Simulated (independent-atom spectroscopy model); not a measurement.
# LaBi2Au: what X-rays and electrons would show

Aim: from the formula and density of LaBi2Au, work out its fluorescence spectrum, its thin-foil X-ray spectrum, its X-ray refractive index and its electron mean free paths.

The numbers are computed with independent-atom spectroscopy model (version 2): independent atoms, textbook formulas over atomic cross sections; no chemical shifts or fine structure; level and line energies, yields and scattering factors come from tables.

## Step 1: Composition and density

* formula: LaBi2Au
* density: 11.794 g/cm³ (from a deposited cell)
* molar mass: 753.83 g/mol
* atoms per volume: 37.7 per nm³

| element | atoms (%) | mass (%) |
| --- | --- | --- |
| La | 25.0 | 18.4 |
| Bi | 50.0 | 55.4 |
| Au | 25.0 | 26.1 |

## Step 2: X-ray fluorescence of a thick sample

Model: primary fluorescence of a thick sample under monochromatic X-rays (Sherman equation, cascade cross sections of xraylib); no secondary enhancement or detector response; lines over 1 keV and 0.3 percent, close pairs merged; depth is the 1/e depth of the way in and out.

Settings:

```json
{
  "elements": ["La", "Bi", "Au"],
  "counts": [1, 2, 1],
  "density": 11.794,
  "photon_energy": 22.163,
  "incidence_angle": 45,
  "take_off_angle": 45
}
```

Units: density in g/cm³, photon_energy in keV, incidence_angle in degrees, take_off_angle in degrees.

Values from the result record (blanks as "-"):

```text
{
  "status": "converged",
  "line_element": ["Au", "Au", "Bi", "Bi", "La", "La", "Au", "Bi", "Au", "Au", "Au", "Bi", "Bi", "Au", "Au", "Au", "Au", "Au", "Bi", "Bi", "Bi", "Bi", "Bi", "Bi", "Au", "Au", "Au", "Bi", "Bi", "Bi"],
  "line_name": ["Ma1+2", "Mb", "Ma1+2", "Mb", "La1+2", "Lb1", "Ll", "Ll", "La2", "La1", "Ln", "La2", "La1", "Lb6", "Lb4", "Lb1", "Lb2+15", "Lb3", "Ln", "Lb6", "Lb4", "Lb2+15", "Lb1", "Lb3", "Lg1", "Lg2", "Lg3", "Lg1", "Lg2", "Lg3"],
  "line_energy [keV]": [2.1214, 2.2033, 2.4222, 2.5252, 4.6493, 5.0421, 8.4938, 9.4195, 9.6276, 9.713, 10.309, 10.731, 10.839, 11.16, 11.205, 11.443, 11.583, 11.61, 11.712, 12.48, 12.691, 12.976, 13.024, 13.211, 13.382, 13.709, 13.807, 15.248, 15.582, 15.709],
  "line_intensity [% of strongest]": [0.73023, 0.46553, 2.0602, 1.2464, 0.68209, 0.48794, 1.3046, 4.6321, 3.3628, 30.133, 0.56777, 11.17, 100.0, 0.52579, 2.651, 25.079, 8.4756, 3.2374, 1.9918, 1.5639, 6.8157, 24.318, 72.842, 7.7817, 5.3574, 0.58317, 0.68902, 13.387, 1.6971, 2.0175],
  "line_depth [um]": [0.43762, 0.4748, 0.41663, 0.44099, 0.72831, 0.87293, 2.1902, 2.6767, 2.7878, 2.8335, 3.1552, 3.3844, 3.4428, 3.6158, 3.64, 3.7669, 3.8416, 3.8558, 3.9099, 3.6396, 3.7426, 3.8809, 3.9037, 3.9937, 4.0755, 3.1672, 3.0082, 3.4719, 3.6032, 3.6527]
}
```

Spectrum (XRF), without widths or background.

```
 Au Mα1+2 2.121     0.730 
    Au Mβ 2.203     0.466 
 Bi Mα1+2 2.422      2.06 #
    Bi Mβ 2.525      1.25 
 La Lα1+2 4.649     0.682 
   La Lβ1 5.042     0.488 
    Au Lℓ 8.494      1.30 
    Bi Lℓ 9.419      4.63 #
   Au Lα2 9.628      3.36 #
   Au Lα1 9.713      30.1 ##########
    Au Lη 10.31     0.568 
   Bi Lα2 10.73      11.2 ####
   Bi Lα1 10.84       100 ################################
   Au Lβ6 11.16     0.526 
   Au Lβ4 11.21      2.65 #
   Au Lβ1 11.44      25.1 ########
Au Lβ2+15 11.58      8.48 ###
   Au Lβ3 11.61      3.24 #
    Bi Lη 11.71      1.99 #
   Bi Lβ6 12.48      1.56 #
   Bi Lβ4 12.69      6.82 ##
Bi Lβ2+15 12.98      24.3 ########
   Bi Lβ1 13.02      72.8 #######################
   Bi Lβ3 13.21      7.78 ##
   Au Lγ1 13.38      5.36 ##
   Au Lγ2 13.71     0.583 
   Au Lγ3 13.81     0.689 
   Bi Lγ1 15.25      13.4 ####
   Bi Lγ2 15.58      1.70 #
   Bi Lγ3 15.71      2.02 #
```
(% of the strongest)

## Step 3: X-ray lines from a thin foil

Model: thin-foil X-ray emission: photons = atoms x relativistic binary-encounter-Bethe cross section (averaged denominator) with Coster-Kronig feeding x tabulated yield and branching; no absorption or detector response; main K, L (from Ca) and M (from Gd) lines over 0.5 percent, close pairs merged.

Settings:

```json
{
  "elements": ["La", "Bi", "Au"],
  "counts": [1, 2, 1],
  "density": 11.794,
  "beam_energy": 200.0,
  "range_end": 20
}
```

Units: density in g/cm³, beam_energy in keV, range_end in keV.

Values from the result record (blanks as "-"):

```text
{
  "status": "converged",
  "line_element": ["Au", "Au", "Bi", "Bi", "La", "La", "La", "La", "La", "La", "La", "La", "Au", "Bi", "Au", "Au", "Bi", "Bi", "Au", "Au", "Au", "Au", "Bi", "Bi", "Bi", "Bi", "Bi", "Bi", "Au", "Bi", "Bi", "Bi"],
  "line_name": ["Ma1+2", "Mb", "Ma1+2", "Mb", "Ll", "La1+2", "Lb1", "Lb4", "Lb3", "Lb2+15", "Lg1", "Lg2+3", "Ll", "Ll", "La2", "La1", "La2", "La1", "Lb4", "Lb1", "Lb2+15", "Lb3", "Ln", "Lb6", "Lb4", "Lb2+15", "Lb1", "Lb3", "Lg1", "Lg1", "Lg2", "Lg3"],
  "line_energy [keV]": [2.1214, 2.2033, 2.4222, 2.5252, 4.1214, 4.6493, 5.0421, 5.0619, 5.1429, 5.3838, 5.7917, 6.0693, 8.4938, 9.4195, 9.6276, 9.713, 10.731, 10.839, 11.205, 11.443, 11.583, 11.61, 11.712, 12.48, 12.691, 12.976, 13.024, 13.211, 13.382, 15.248, 15.582, 15.709],
  "line_intensity [% of strongest]": [46.981, 25.208, 100.0, 50.981, 1.0983, 28.259, 12.531, 1.921, 2.9467, 4.6179, 2.0926, 1.1381, 1.5679, 3.201, 3.1751, 27.992, 6.105, 53.728, 1.425, 11.064, 5.8073, 1.6427, 0.55913, 0.7948, 2.6728, 11.591, 20.481, 2.8598, 2.1846, 4.2321, 0.69129, 0.81064]
}
```

Spectrum (EDX), without widths or background.

```
 Au Mα1+2 2.121      47.0 ###############
    Au Mβ 2.203      25.2 ########
 Bi Mα1+2 2.422       100 ################################
    Bi Mβ 2.525      51.0 ################
    La Lℓ 4.121      1.10 
 La Lα1+2 4.649      28.3 #########
   La Lβ1 5.042      12.5 ####
   La Lβ4 5.062      1.92 #
   La Lβ3 5.143      2.95 #
La Lβ2+15 5.384      4.62 #
   La Lγ1 5.792      2.09 #
 La Lγ2+3 6.069      1.14 
    Au Lℓ 8.494      1.57 #
    Bi Lℓ 9.419      3.20 #
   Au Lα2 9.628      3.18 #
   Au Lα1 9.713      28.0 #########
   Bi Lα2 10.73      6.10 ##
   Bi Lα1 10.84      53.7 #################
   Au Lβ4 11.21      1.42 
   Au Lβ1 11.44      11.1 ####
Au Lβ2+15 11.58      5.81 ##
   Au Lβ3 11.61      1.64 #
    Bi Lη 11.71     0.559 
   Bi Lβ6 12.48     0.795 
   Bi Lβ4 12.69      2.67 #
Bi Lβ2+15 12.98      11.6 ####
   Bi Lβ1 13.02      20.5 #######
   Bi Lβ3 13.21      2.86 #
   Au Lγ1 13.38      2.18 #
   Bi Lγ1 15.25      4.23 #
   Bi Lγ2 15.58     0.691 
   Bi Lγ3 15.71     0.811
```
(% of the strongest)

## Step 4: δ and β against photon energy

Model: refractive index n = 1 - delta + i beta from Henke atomic scattering factors, independent atoms (rough under about 100 eV); 1/e length of the intensity, critical angle sqrt(2 delta) where beta is under 0.3 delta.

Settings:

```json
{
  "elements": ["La", "Bi", "Au"],
  "counts": [1, 2, 1],
  "density": 11.794,
  "photon_energy": [78.7, 349.0, 1253.6, 3890.0, 4510.8, 5414.7, 7560.0, 22162.9]
}
```

Units: density in g/cm³, photon_energy in eV.

Values from the result record (blanks as "-"):

```text
{
  "status": "converged",
  "delta": [0.061139, 0.0038055, 0.00085119, 0.00011454, 8.8212e-05, 6.1024e-05, 3.2837e-05, 3.9477e-06],
  "beta": [0.074447, 0.0040897, 0.00038623, 3.5404e-05, 2.185e-05, 1.1604e-05, 4.526e-06, 2.9692e-07],
  "attenuation_length [um]": [0.01684, 0.069125, 0.20377, 0.7164, 1.001, 1.5703, 2.8835, 14.993],
  "critical_angle [deg]": ["-", "-", "-", "-", 0.76103, 0.63298, 0.46432, 0.16099],
  "electron_density [1/A^3]": 2.8443
}
```

The same by photon energy:

| energy (eV) | λ (nm) | δ | β | β/δ | 1/e length (μm) |
| --- | --- | --- | --- | --- | --- |
| 78.700 | 15.75 | 0.0611 | 0.0744 | 1.2 | 0.0168 |
| 349.00 | 3.553 | 0.00381 | 0.00409 | 1.1 | 0.0691 |
| 1253.6 | 0.9890 | 8.51e-04 | 3.86e-04 | 0.45 | 0.204 |
| 3890.0 | 0.3187 | 1.15e-04 | 3.54e-05 | 0.31 | 0.716 |
| 4510.8 | 0.2749 | 8.82e-05 | 2.19e-05 | 0.25 | 1.00 |
| 5414.7 | 0.2290 | 6.10e-05 | 1.16e-05 | 0.19 | 1.57 |
| 7560.0 | 0.1640 | 3.28e-05 | 4.53e-06 | 0.14 | 2.88 |
| 22163 | 0.05594 | 3.95e-06 | 2.97e-07 | 0.075 | 15.0 |

## Step 5: How far electrons travel

Model: electron mean free paths: inelastic by TPP-2M with the stated gap parameter, elastic and transport from Dirac partial-wave cross sections of free atoms, attenuation length as the inelastic path times 1 - 0.738 albedo.

Settings:

```json
{
  "elements": ["La", "Bi", "Au"],
  "counts": [1, 2, 1],
  "density": 11.794,
  "electron_energy": [300.0, 500.0, 1400.0, 2190.0, 5000.0, 8000.0, 9530.0, 10000.0],
  "valence_electrons": 30,
  "tpp_gap_parameter": 0.0
}
```

Units: density in g/cm³, electron_energy in eV, tpp_gap_parameter in eV.

Values from the result record (blanks as "-"):

```text
{
  "status": "converged",
  "inelastic [nm]": [0.79371, 1.0949, 2.3, 3.2533, 6.3223, 9.33, 10.803, 11.249],
  "elastic [nm]": [0.42423, 0.57355, 0.96807, 1.2115, 1.8774, 2.453, 2.7096, 2.7848],
  "transport [nm]": [2.1217, 2.4594, 5.2482, 8.4762, 23.648, 45.307, 57.713, 61.685],
  "albedo": [0.27224, 0.30805, 0.30471, 0.27736, 0.21095, 0.17076, 0.15767, 0.15423],
  "attenuation_length [nm]": [0.63424, 0.84599, 1.7828, 2.5874, 5.338, 8.1542, 9.5456, 9.9683],
  "plasmon_energy [eV]": 19.727
}
```

| energy (eV) | inelastic (nm) | elastic (nm) | transport (nm) | 3 × attenuation length (nm) |
| --- | --- | --- | --- | --- |
| 300.0 | 0.794 | 0.424 | 2.12 | 1.90 |
| 500.0 | 1.09 | 0.574 | 2.46 | 2.54 |
| 1400 | 2.30 | 0.968 | 5.25 | 5.35 |
| 2190 | 3.25 | 1.21 | 8.48 | 7.76 |
| 5000 | 6.32 | 1.88 | 23.6 | 16.0 |
| 8000 | 9.33 | 2.45 | 45.3 | 24.5 |
| 9530 | 10.8 | 2.71 | 57.7 | 28.6 |
| 10000 | 11.2 | 2.78 | 61.7 | 29.9 |

## Step 6: Outcome

```
                    quantity                value
 strongest fluorescence line    Bi Lα1, 10.84 keV
          depth of that line              3.44 μm
    strongest thin-foil line  Bi Mα1+2, 2.422 keV
            δ, β at 22163 eV   3.95e-06, 2.97e-07
      1/e length at 22163 eV              15.0 μm
        critical angle there               0.161°
   inelastic path at 1400 eV              2.30 nm
    attenuation length there              1.78 nm
free-electron plasmon energy              19.7 eV
```

The strongest feature of the fluorescence is Bi Lα1 at 10.84 keV. With 50 % of the atoms, Bi carries 75 % of the listed signal. In the thin-foil spectrum the strongest is Bi Mα1+2 at 2.422 keV; Bi gives 59 % of the summed signal with 50 % of the atoms. From 78.70 to 22163 eV the 1/e length grows by a factor of 890. Three attenuation lengths at 1400 eV make 5.3 nm, the depth that gives 95 % of the signal at normal exit. Above that the inelastic path grows about as energy to the power 0.81. Bonding is absent from the model, so shifts and fine structure near edges are missing.
